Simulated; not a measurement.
# TiO2: C on a O site, part 2 of 4

What does C on a O site do to the electrons of TiO2? The defect is relaxed in a supercell and its densities are compared with the perfect crystal's.

DFT PBE, scalar-relativistic, plane waves, PAW. Earlier steps stand in the parts before.

### 4 The neutral defect

Input file input.yaml:

```yaml
crystal:
  lattice:
    - [0.0, 0.0, 6.574804]
    - [5.94632, -6.574738, 0.0]
    - [5.94632, 6.574738, 0.0]
  atoms:
    - { symbol: Ti, position: [0.7496541729, 0.6163756945, 0.3668199232] }
    - { symbol: Ti, position: [0.2482118819, 0.6186644641, 0.8685110255] }
    - { symbol: Ti, position: [0.2840505548, 0.1258313097, 0.3757666617], spin: 0.05 }
    - { symbol: Ti, position: [0.7496994149, 0.1170363669, 0.8661536261] }
    - { symbol: Ti, position: [0.250508683, 0.8661369169, 0.1160533932], spin: 0.2 }
    - { symbol: Ti, position: [0.7482583752, 0.8674756967, 0.6159893765] }
    - { symbol: Ti, position: [0.7476755228, 0.3661412204, 0.1173313444] }
    - { symbol: Ti, position: [0.2520048111, 0.3719047005, 0.6216931042] }
    - { symbol: Ti, position: [0.7370206816, -0.013008929, 0.2366948102], spin: 0.2 }
    - { symbol: Ti, position: [0.2478256647, -0.0073689381, 0.7426160888] }
    - { symbol: Ti, position: [0.2475032196, 0.4926873973, 0.242417708] }
    - { symbol: Ti, position: [0.7487241895, 0.4914503382, 0.7412262595] }
    - { symbol: Ti, position: [0.2488707007, 0.2426691341, -0.0070380529] }
    - { symbol: Ti, position: [0.7673669409, 0.2415925123, 0.4914525958] }
    - { symbol: Ti, position: [0.7532898456, 0.7397911344, -0.010385491] }
    - { symbol: Ti, position: [0.2494017564, 0.7431724747, 0.492544954] }
    - { symbol: C, position: [0.0400530815, 1.0198218756, 0.2692478007], spin: 0.81 }
    - { symbol: O, position: [0.5533271171, 1.004055002, 0.7544793748] }
    - { symbol: O, position: [0.5533979419, 0.5047299957, 0.2537548881] }
    - { symbol: O, position: [0.053826718, 0.5048236495, 0.7546306122] }
    - { symbol: O, position: [0.7429277315, 0.0302733097, 0.4764167673] }
    - { symbol: O, position: [0.2454067176, 0.0299040879, 0.9777587995] }
    - { symbol: O, position: [0.2487207563, 0.5320836924, 0.4765558348] }
    - { symbol: O, position: [0.7487227189, 0.528552858, 0.9751614792] }
    - { symbol: O, position: [0.052319695, 0.7507929686, 0.0005154835] }
    - { symbol: O, position: [0.553566902, 0.7523685219, 0.5017327251] }
    - { symbol: O, position: [0.5534912499, 0.2519073235, 0.0021544845] }
    - { symbol: O, position: [0.0574330194, 0.2551897811, 0.5048953654] }
    - { symbol: O, position: [0.7429733046, 0.2266754393, 0.2799965589] }
    - { symbol: O, position: [0.2486627795, 0.2268158417, 0.7818376503] }
    - { symbol: O, position: [0.2454447215, 0.7281634114, 0.2796863528] }
    - { symbol: O, position: [0.748895558, 0.7254130424, 0.7782595695] }
    - { symbol: O, position: [0.2577883402, 0.2812952193, 0.227590232] }
    - { symbol: O, position: [0.7538886159, 0.2801458804, 0.7264872209] }
    - { symbol: O, position: [0.7503856333, 0.7760528945, 0.2230174488] }
    - { symbol: O, position: [0.2495020485, 0.7804964439, 0.7256449296] }
    - { symbol: O, position: [0.2496143865, 0.4759372615, 0.0302816439] }
    - { symbol: O, position: [0.7539308792, 0.4768263639, 0.529937708] }
    - { symbol: O, position: [0.7503044651, 0.9732624445, 0.0257622432] }
    - { symbol: O, position: [0.2577497345, 0.9778434353, 0.5310137602] }
    - { symbol: O, position: [0.9462960393, 0.7563867243, 0.5028322743] }
    - { symbol: O, position: [0.4447494586, 0.753166621, 1.0029202541] }
    - { symbol: O, position: [0.453487665, 0.2633454915, 0.5130303412] }
    - { symbol: O, position: [0.9461508354, 0.2531741925, 1.0060379359] }
    - { symbol: O, position: [0.946487344, 0.5014453197, 0.2533041296] }
    - { symbol: O, position: [0.4465884195, 0.5046785038, 0.7543786016] }
    - { symbol: O, position: [0.4383686868, -0.0020645337, 0.2474781504] }
    - { symbol: O, position: [0.9465128265, 0.003511067, 0.7512123327] }
magnetization:
  spin_polarized: true
basis:
  ecutwfc: 420
  fft_grid_basis: typed
kpoints:
  mp_grid: { grid: [2, 2, 2] }
hamiltonian:
  xc: pbe
  pseudopotentials: { kind: paw }
scf:
  occupations: { method: gaussian, width: 0.05 }
output:
  forces: true
  stress: false
  eigenvalues: true
  bader: true
  write_density: true
  volumetric_format: npy
  populations: true
```

On the command line:

```
$ dft run input.yaml --threads 4 --pin off --max-ram 10240MiB --backend cpu --events-out ev --progress --plain --runs-dir out
```

What it wrote:

```text
Warning: RAYON_NUM_THREADS=4 ignored (pool sized by the plan → 4); use --threads N
Engine: dft, aarch64-unknown-linux-gnu
Pseudopotentials: kind: paw
Pseudopotential: Ti, paw, valence charge 12, recommended cutoff 420 eV (normal), Ti.paw
Pseudopotential: C, paw, valence charge 4, recommended cutoff 420 eV (normal), C.paw
Pseudopotential: O, paw, valence charge 6, recommended cutoff 420 eV (normal), O.paw
Functional definition: PBE
  parameter kappa = 0.804
  parameter beta = 0.06672455060314922
  exchange = pbe_x(kappa = kappa, mu = beta*pi^2/3)
  correlation = pbe_c(beta = beta)
Crystal: 48 atoms, lattice volume = 514.090 Å³
Basis set: ecut = 420 eV, 10071 PW (Γ), exchange–correlation on 90×120×120 points (8 copies of the dense FFT grid, shifted against one another)
Bands: 240, of which v1, the nominal top of the filled ones, is band 191 counted from 1 (190 counted from 0)
Symmetry: 1 space group operations
Space group: P1 (ITA 1), of the structure as read, at distance tolerance 8.0e-5 Å
Magnetic group: BNS 1.1 (UNI 1), of the structure as read, at distance tolerance 8.0e-5 Å
k-points: 8
Non-local potential: Ti, projectors of the file, l = 0: 3, l = 1: 2, l = 2: 3, l = 3: 1
Non-local potential: C, projectors of the file, l = 0: 2, l = 1: 2, l = 2: 1
Non-local potential: O, projectors of the file, l = 0: 2, l = 1: 2, l = 2: 1
PAW form: soft (Blöchl's): semilocal exchange-correlation on the pseudo side does not see the compensation charge
PAW one-centre angular grid: Ti, 590 points (default); XC on 64 Gauss nodes
PAW one-centre angular grid: C, 110 points (default); XC on 64 Gauss nodes
PAW one-centre angular grid: O, 110 points (default); XC on 64 Gauss nodes
Initial density: superposition of atomic densities (chi_scale 0.1, normalization cell, long waves kept (reshape's long-wave potential 0.24 eV rms))
Starting moments: Σ|m| = 1.26 μB on 4 of 48 sites
Initial wavefunctions: pseudopotential atomic-orbital guess
Functional: x = pbe(κ = 0.804, μ = 0.2195149727645171), c = pbe(β = 0.06672455060314922)
SCF iter   1: F=—  HF=-57896.491860 eV  |F-HF|=—  |Δ(HF+E_count)|=         —  Δρ=3.20e-2 (↑3.20e-2 ↓3.14e-2)  dr2=2.04e1  dr2_m=1.73e-1  M=1.896 μB ∫|m|=1.906 μB  β_m=0.30  ethr=3.10e-3  ⟨swp⟩=4.1  Hψ=13861  notcnv=0  defer=23
Mixer restart at iter 1: flushing history
preconditioner: auto → Resta (q_TF=auto, 2.597 Å⁻¹)  ε∞=8.3  [insulator: Δε(μ)=0.069 eV  Ē_g=9.632 eV  σ=0.050 eV  W_gap=0.66  n_scr=156 (ndim 8)  ℏωp=26.1 eV  f_vac=0.000  D(μ)=5.25/eV (n_scr^D=22)  ε∞_Penn≈8.3]
spin=Collinear: Resta preconditioning applied to the charge; magnetization (m = ρ↑ − ρ↓) channel mixes plain (no charge-response kernel on spin).
SCF iter   2: F=—  HF=-57895.602026 eV  |F-HF|=—  |Δ(HF+E_count)|=   8.90e-1  Δρ=2.18e-2 (↑2.18e-2 ↓2.15e-2)  dr2=9.43e0  dr2_m=1.09e-1  M=1.963 μB ∫|m|=1.976 μB  β_m=0.50  ethr=3.10e-3  ⟨swp⟩=2.0  Hψ=4525  notcnv=0  defer=667
SCF iter   3: F=—  HF=-57896.185971 eV  |F-HF|=—  |Δ(HF+E_count)|=   5.84e-1  Δρ=1.12e-2 (↑1.12e-2 ↓1.09e-2)  dr2=3.07e0  dr2_m=2.01e-2  M=2.000 μB ∫|m|=2.027 μB  β_m=0.53  ethr=2.47e-3  ⟨swp⟩=2.1  Hψ=5494  notcnv=0  defer=667
SCF iter   4: F=—  HF=-57895.755686 eV  |F-HF|=—  |Δ(HF+E_count)|=   4.30e-1  Δρ=3.89e-3 (↑3.89e-3 ↓3.51e-3)  dr2=2.39e-1  dr2_m=2.23e-3  M=2.000 μB ∫|m|=2.052 μB  β_m=0.63  ethr=8.05e-4  ⟨swp⟩=2.2  Hψ=6093  notcnv=0  defer=658
SCF iter   5: F=—  HF=-57895.944040 eV  |F-HF|=—  |Δ(HF+E_count)|=   1.88e-1  Δρ=1.88e-3 (↑1.88e-3 ↓1.82e-3)  dr2=6.55e-2  dr2_m=5.37e-4  M=2.000 μB ∫|m|=2.052 μB  β_m=0.71  ethr=6.25e-5  ⟨swp⟩=2.0  Hψ=6377  notcnv=0  defer=663
SCF iter   6: F=—  HF=-57895.987305 eV  |F-HF|=—  |Δ(HF+E_count)|=   4.33e-2  Δρ=9.01e-4 (↑8.38e-4 ↓9.01e-4)  dr2=1.72e-2  dr2_m=1.65e-4  M=2.000 μB ∫|m|=2.050 μB  β_m=0.75  ethr=1.72e-5  ⟨swp⟩=2.0  Hψ=5891  notcnv=0  defer=663
SCF iter   7: F=—  HF=-57895.992488 eV  |F-HF|=—  |Δ(HF+E_count)|=   5.18e-3  Δρ=3.58e-4 (↑3.58e-4 ↓3.26e-4)  dr2=2.67e-3  dr2_m=1.54e-5  M=2.000 μB ∫|m|=2.049 μB  β_m=0.80  ethr=4.50e-6  ⟨swp⟩=2.0  Hψ=5873  notcnv=0  defer=663
SCF iter   8: F=—  HF=-57895.993912 eV  |F-HF|=—  |Δ(HF+E_count)|=   1.42e-3  Δρ=2.58e-4 (↑2.58e-4 ↓2.58e-4)  dr2=1.51e-3  dr2_m=2.12e-6  M=2.000 μB ∫|m|=2.049 μB  β_m=0.71  ethr=7.00e-7  ⟨swp⟩=2.0  Hψ=6820  notcnv=0  defer=663
SCF iter   9: F=—  HF=-57895.994001 eV  |F-HF|=—  |Δ(HF+E_count)|=   8.85e-5  Δρ=7.74e-5 (↑7.40e-5 ↓7.74e-5)  dr2=1.24e-4  dr2_m=7.84e-7  M=2.000 μB ∫|m|=2.049 μB  β_m=0.74  ethr=3.96e-7  ⟨swp⟩=2.0  Hψ=5610  notcnv=0  defer=663
SCF iter  10: F=—  HF=-57895.994048 eV  |F-HF|=—  |Δ(HF+E_count)|=   4.71e-5  Δρ=5.14e-5 (↑5.14e-5 ↓5.01e-5)  dr2=5.25e-5  dr2_m=1.15e-7  M=2.000 μB ∫|m|=2.049 μB  β_m=0.65  ethr=3.25e-8  ⟨swp⟩=2.0  Hψ=6659  notcnv=0  defer=663
SCF iter  11: F=—  HF=-57895.992969 eV  |F-HF|=—  |Δ(HF+E_count)|=   1.08e-3  Δρ=2.47e-5 (↑2.47e-5 ↓2.45e-5)  dr2=8.81e-6  dr2_m=3.81e-8  M=2.000 μB ∫|m|=2.049 μB  β_m=0.69  ethr=1.37e-8  ⟨swp⟩=2.0  Hψ=6896  notcnv=0  defer=663
SCF iter  12: F=—  HF=-57895.992973 eV  |F-HF|=—  |Δ(HF+E_count)|=   3.85e-6  Δρ=1.42e-5 (↑1.42e-5 ↓1.40e-5)  dr2=3.07e-6  dr2_m=6.81e-9  M=2.000 μB ∫|m|=2.049 μB  β_m=0.70  ethr=2.31e-9  ⟨swp⟩=2.0  Hψ=5827  notcnv=0  defer=663
SCF iter  13: F=—  HF=-57895.992973 eV  |F-HF|=—  |Δ(HF+E_count)|=   7.53e-7  Δρ=6.05e-6 (↑6.03e-6 ↓6.05e-6)  dr2=7.42e-7  dr2_m=1.30e-9  M=2.000 μB ∫|m|=2.049 μB  β_m=0.69  ethr=8.03e-10  ⟨swp⟩=2.0  Hψ=5762  notcnv=0  defer=663
SCF iter  14: F=—  HF=-57895.992974 eV  |F-HF|=—  |Δ(HF+E_count)|=   1.26e-7  Δρ=2.71e-6 (↑2.71e-6 ↓2.61e-6)  dr2=1.42e-7  dr2_m=4.95e-10  M=2.000 μB ∫|m|=2.049 μB  β_m=0.68  ethr=1.94e-10  ⟨swp⟩=2.0  Hψ=5670  notcnv=0  defer=663
SCF iter  15: F=-57895.992974 eV  HF=-57895.992974 eV  |F-HF|=2.01e-9  |Δ(HF+E_count)|=   2.75e-8  Δρ=1.14e-6 (↑1.05e-6 ↓1.14e-6)  dr2=2.47e-8  dr2_m=1.54e-10  M=2.000 μB ∫|m|=2.049 μB  ethr=2.62e-11  ⟨swp⟩=10.1  Hψ=15680  notcnv=0
SCF 1 converged in 15 iterations: F = -57895.992974 eV  dr2 = 2.47e-8
SCF converged after 15 iterations
Magnetization: 2.0000 μB (192.0000 up, 190.0000 down)
Absolute magnetization: 2.0575 μB (∫|ρ↑−ρ↓|, with the PAW one-centre terms)
Spin contamination: 0.0105 ħ² per cell (⟨S²⟩ above its minimum at these occupations)
Per-site moments (μB) at R_I (Å): [(0.003035958729629987, 0.766242054439636), (0.0009852859888465277, 0.7680693687007849), (0.05373649547955093, 0.7550047094943856), (0.003060253336905185, 0.7663620671051151), (0.04888890169963111, 0.7649187619244039), (0.0046020109627965084, 0.7688010096764984), (0.004695534134305543, 0.7696488273437174), (0.003086860049185495, 0.7632111369835147), (0.03481904398009959, 0.7687737664821364), (0.012428569721920442, 0.7707158615604757), (0.01246909039531024, 0.7699801905019947), (0.0005967917347377005, 0.7692491216286214), (0.0025269925515410668, 0.7683942923476628), (0.007348741804177308, 0.7720365146791327), (0.004708231846459695, 0.7690555082900664), (0.0025842900721882683, 0.7682544770855713), (0.8069138664472751, 0.8373583305480119), (0.004992040718509964, 0.7663620671051151), (0.004995167382471276, 0.766242054439636), (2.6344864920662144e-5, 0.7680693687007849), (0.03952163200983918, 0.7720365146791327), (0.017660802551312416, 0.7744989246956279), (-1.985724089188205e-5, 0.7682544770855713), (0.0009826519749890677, 0.7690555082900664), (0.0013009116310193176, 0.7807915679595858), (0.00028037515235533643, 0.7715761246021916), (0.0002649220217974565, 0.7707202388285124), (0.017861907911869306, 0.7788041159235934), (0.03966860468678082, 0.7725359177067621), (-1.3637533067876626e-5, 0.7683942923476628), (0.01757444432298141, 0.7748782886039621), (0.0009910486131439972, 0.7694824464085237), (0.022507085959393092, 0.7699801905019947), (0.0007981592278822106, 0.7692920913843508), (0.02852257998196196, 0.7688111742629377), (-0.00047829927579593563, 0.7719981233409509), (-0.00047326648488670405, 0.772028005626307), (0.0008000886654942425, 0.7692491216286214), (0.02854038087677506, 0.7687737664821364), (0.022532438174060625, 0.7707158615604757), (6.173733312685134e-5, 0.7688010096764984), (0.030159674032374354, 0.7649187619244039), (0.002836271702053101, 0.7632111369835147), (6.526318359244402e-5, 0.7696488273437174), (0.0016848713582126825, 0.7739375356686766), (0.0010131991926101871, 0.776241506448374), (0.025987375078378956, 0.7550047094943856), (0.0016792244903453518, 0.7739368668025686)]
Free energy (F): -57895.992974 eV
Harris-Foulkes:  -57895.992974 eV  (|F-HF|=2.01e-9)
Internal energy: -57895.992974 eV  (E = F + TS)
E sigma→0 (E₀):  -57895.992974 eV
Fermi energy:    9.778730 eV
--- Per-component energies (eV) ---
  E_band       = -3246.959771
  E_kinetic    = 9873.378485
  E_local      = -25103.089804  (includes V_loc(G=0)·N_el)
  E_nonlocal   = 1557.523256
  E_hartree    = 9576.724616
  E_xc         = -3910.723924
  E_vxc        = -4950.149820  (∫ρ·V_xc dr)
  E_paw        = -21717.352338  (= ΣΔE_a)
  E_vpaw       = -3778.155674  (= ΣTr[D̂ρ^β])
  E_aug_tail   = 0.077509  (compensation charges beyond the density's cutoff)
  E_ewald      = -28172.530774
  E_smearing   = -0.000000  (= −TS)
  E_closure    = 0.000000  (closes the sum)
  Σ components = -57895.992974   (vs F -57895.992974, Δ=0.00e0)
--- Forces (eV/Å), atoms counted from 1 ---
  atom   1  Ti     0.00379749     0.00376378    -0.00408099
  atom   2  Ti     0.00209526     0.00020718    -0.00512623
  atom   3  Ti     0.02277589    -0.00041356     0.02728125
  atom   4  Ti     0.00390620    -0.00265427    -0.01031402
  atom   5  Ti    -0.01931597     0.00017382     0.01922101
  atom   6  Ti    -0.00728549    -0.00416857     0.00693745
  atom   7  Ti    -0.00483892     0.00227791     0.00887211
  atom   8  Ti     0.01543659    -0.00089991     0.00512800
  atom   9  Ti    -0.00453144     0.00091001    -0.00864437
  atom  10  Ti    -0.01075449    -0.00652951     0.00100305
  atom  11  Ti    -0.00239958     0.00344918    -0.00028188
  atom  12  Ti    -0.00101821    -0.00268358    -0.00200472
  atom  13  Ti     0.00328114    -0.00176899    -0.00360986
  atom  14  Ti    -0.00215410    -0.00378433    -0.00700527
  atom  15  Ti    -0.01312043    -0.00211785     0.02058544
  atom  16  Ti    -0.00078498    -0.00269783    -0.00933232
  atom  17  C     -0.00968566     0.00374354     0.01065349
  atom  18  O      0.00741999     0.00685564     0.00375859
  atom  19  O      0.00764546    -0.00532992    -0.00036897
  atom  20  O      0.00122690    -0.00006776    -0.00301807
  atom  21  O     -0.00768473     0.00756297    -0.00068832
  atom  22  O      0.00404608     0.00340935    -0.00216258
  atom  23  O     -0.00337454    -0.00069878    -0.00076238
  atom  24  O     -0.00165058     0.00368720    -0.00628476
  atom  25  O      0.01231934     0.00106766     0.01013553
  atom  26  O      0.00019519    -0.00105012     0.00217102
  atom  27  O     -0.00337400    -0.00242313    -0.00257256
  atom  28  O      0.00435348     0.00189534    -0.00073297
  atom  29  O     -0.00359112    -0.00508861    -0.00275603
  atom  30  O     -0.00227655    -0.00034626     0.00004590
  atom  31  O      0.00208425     0.00001946    -0.00007892
  atom  32  O      0.00189895     0.00002145    -0.00916420
  atom  33  O     -0.00563829     0.00442118    -0.00510119
  atom  34  O     -0.00523762     0.00647467     0.00416009
  atom  35  O     -0.00249743    -0.00275723    -0.00140398
  atom  36  O      0.00242777    -0.01032897     0.00318286
  atom  37  O     -0.00067120     0.00908733    -0.00201847
  atom  38  O     -0.00628627    -0.00492572     0.00369420
  atom  39  O     -0.00298453     0.00047676     0.00076255
  atom  40  O     -0.00239671    -0.00501510    -0.00145873
  atom  41  O      0.00308582     0.00248083    -0.00387049
  atom  42  O      0.00815715    -0.00115746    -0.02404326
  atom  43  O     -0.01986760     0.00044806    -0.00783188
  atom  44  O      0.00344767     0.00226000     0.00082897
  atom  45  O     -0.00403142     0.00307367     0.00345714
  atom  46  O     -0.00476243     0.00128741    -0.00094965
  atom  47  O      0.04810227     0.00390497    -0.00359641
  atom  48  O     -0.00536324    -0.00605881    -0.00258574
  max |Σ_I F_I| component: 1.25e-4 eV/Å
--- Band table (eV; the first three rows and the last of 16) ---
[... 4 lines left out ...]
--- Löwdin populations: 48 sites ---
  site symbol       q [e]    m [muB]
     0     Ti     10.6404     0.0051
     1     Ti     10.6431     0.0018
     2     Ti     10.7292     0.1094
     3     Ti     10.6403     0.0052
     4     Ti     10.6944     0.0912
     5     Ti     10.6405     0.0077
     6     Ti     10.6405     0.0078
     7     Ti     10.6512     0.0052
     8     Ti     10.7399     0.0676
     9     Ti     10.6412     0.0201
    10     Ti     10.6414     0.0201
    11     Ti     10.6409     0.0009
    12     Ti     10.6384     0.0026
    13     Ti     10.6409     0.0091
    14     Ti     10.6447     0.0067
    15     Ti     10.6384     0.0026
    16      C      4.4700     1.2720
    17      O      6.6380     0.0052
    18      O      6.6380     0.0052
    19      O      6.6379     0.0000
    20      O      6.6384     0.0441
    21      O      6.6425     0.0185
    22      O      6.6394    -0.0001
    23      O      6.6408     0.0012
    24      O      6.6421     0.0016
    25      O      6.6440     0.0003
    26      O      6.6436     0.0003
    27      O      6.6244     0.0194
    28      O      6.6383     0.0443
    29      O      6.6394    -0.0001
    30      O      6.6428     0.0184
    31      O      6.6409     0.0012
    32      O      6.6352     0.0244
    33      O      6.6384     0.0010
    34      O      6.6369     0.0340
    35      O      6.6417    -0.0007
    36      O      6.6417    -0.0007
    37      O      6.6384     0.0010
    38      O      6.6367     0.0340
    39      O      6.6357     0.0244
    40      O      6.6405     0.0000
    41      O      6.6288     0.0437
    42      O      6.6294     0.0032
    43      O      6.6410     0.0000
    44      O      6.6433     0.0018
    45      O      6.6388     0.0012
    46      O      6.6200     0.0281
    47      O      6.6434     0.0018
  spilling = 0.003258 (of n_electrons = 382.000000)
--- Bader charges: 48 sites ---
  site symbol  charge [e]  shift [e]    m [muB]
     0     Ti      2.2680     0.0041     0.0044
     1     Ti      2.2688     0.0041     0.0015
     2     Ti      2.1522     0.0036     0.0897
     3     Ti      2.2679     0.0041     0.0044
     4     Ti      2.2034     0.0041     0.0928
     5     Ti      2.2669     0.0042     0.0066
     6     Ti      2.2669     0.0042     0.0067
     7     Ti      2.2626     0.0041     0.0046
     8     Ti      2.1539     0.0040     0.0589
     9     Ti      2.2651     0.0041     0.0172
    10     Ti      2.2648     0.0041     0.0172
    11     Ti      2.2678     0.0042     0.0008
    12     Ti      2.2695     0.0041     0.0034
    13     Ti      2.2644     0.0042     0.0099
    14     Ti      2.2650     0.0043     0.0068
    15     Ti      2.2697     0.0041     0.0034
    16      C     -0.8208     0.0007     1.2603
    17      O     -1.1297     0.0021     0.0070
    18      O     -1.1298     0.0021     0.0070
    19      O     -1.1338     0.0022     0.0003
    20      O     -1.1317     0.0019     0.0498
    21      O     -1.1373     0.0019     0.0253
    22      O     -1.1337     0.0021     0.0004
    23      O     -1.1339     0.0021     0.0014
    24      O     -1.1434     0.0020     0.0031
    25      O     -1.1384     0.0020     0.0007
    26      O     -1.1379     0.0021     0.0007
    27      O     -1.1250     0.0022     0.0234
    28      O     -1.1317     0.0019     0.0500
    29      O     -1.1337     0.0021     0.0004
    30      O     -1.1375     0.0019     0.0252
    31      O     -1.1341     0.0021     0.0015
    32      O     -1.1324     0.0021     0.0311
    33      O     -1.1315     0.0021     0.0011
    34      O     -1.1369     0.0021     0.0347
    35      O     -1.1357     0.0020    -0.0002
    36      O     -1.1357     0.0020    -0.0002
    37      O     -1.1313     0.0021     0.0011
    38      O     -1.1367     0.0021     0.0347
    39      O     -1.1329     0.0020     0.0311
    40      O     -1.1339     0.0021     0.0019
    41      O     -1.1210     0.0021     0.0357
    42      O     -1.1290     0.0023     0.0048
    43      O     -1.1345     0.0021     0.0019
    44      O     -1.1379     0.0020     0.0022
    45      O     -1.1360     0.0020     0.0013
    46      O     -1.1411     0.0029     0.0320
    47      O     -1.1380     0.0020     0.0022
  estimated error of the sums over rays = 5.1e-4 e
```

Run time: 6.2 min. Hardware: 4 threads of Arm Neoverse N1, shared host; peak memory 3.4 GiB.

Spin density, up less down.

Spin density, up less down in a lattice plane of the grid's cell (edges 6.57 and 8.86 Å, at 0.253 of the third edge), which holds Ti and C and O.

Ten even steps from '0' (0.00 e/Å³) to '9' (0.62 e/Å³):
```
254100000000000000
111000000000000000
000000000000000000
000000000000000000
000000000000000000
000000000000000000
000000000000000000
000000000000000000
000000000000000000
000000000000000000
000000000000000000
000000000000000000
000000000000000000
000000000000000000
000000000000000000
000000000000001000
010000000000000000
442000000000000001
892000000000000003
295100010100000000
```
Columns run along the first of these edges and rows up along the second, over one cell in 18 and 20 even steps from the bottom left corner. Atoms in the plane (fractional): Ti at (0.74, 0.99), Ti at (0.25, 0.49), C at (0.04, 0.02), O at (0.55, 0.50), O at (0.95, 0.50), O at (0.44, 1.00).

*How large is the moment, and where does it sit?*

- The supercell carries 2.0 μB.
- The unpaired spin is localised: about 90 % lies on the atoms within 3.2 Å of the site, which are 30 % of all atoms; mostly on the C atom at the site (65 %).

Density of the defect cell less that of the perfect one in a lattice plane of the grid's cell (edges 6.57 and 8.86 Å, at 0.253 of the third edge), which holds Ti and C and O.

Ten even steps from '0' (-5.73 e/Å³) to '9' (1.69 e/Å³):
```
645777787778998777
777777777777788777
777777777777777777
777787777777777777
777887777777777777
777776777777777777
777777777777777777
777777777777777777
777766677888777777
777777777777777777
777888777777777777
777788777777777777
777788877777777777
777778877777777777
777778877777887777
777777777777876777
777777777777777777
777777777777777777
646777777777754678
303777887678975577
```
Columns run along the first of these edges and rows up along the second, over one cell in 18 and 20 even steps from the bottom left corner. Atoms in the plane (fractional): Ti at (0.74, 0.99), Ti at (0.25, 0.49), C at (0.04, 0.02), O at (0.55, 0.50), O at (0.95, 0.50), O at (0.44, 1.00).

(Continued in part 3 of 4.)
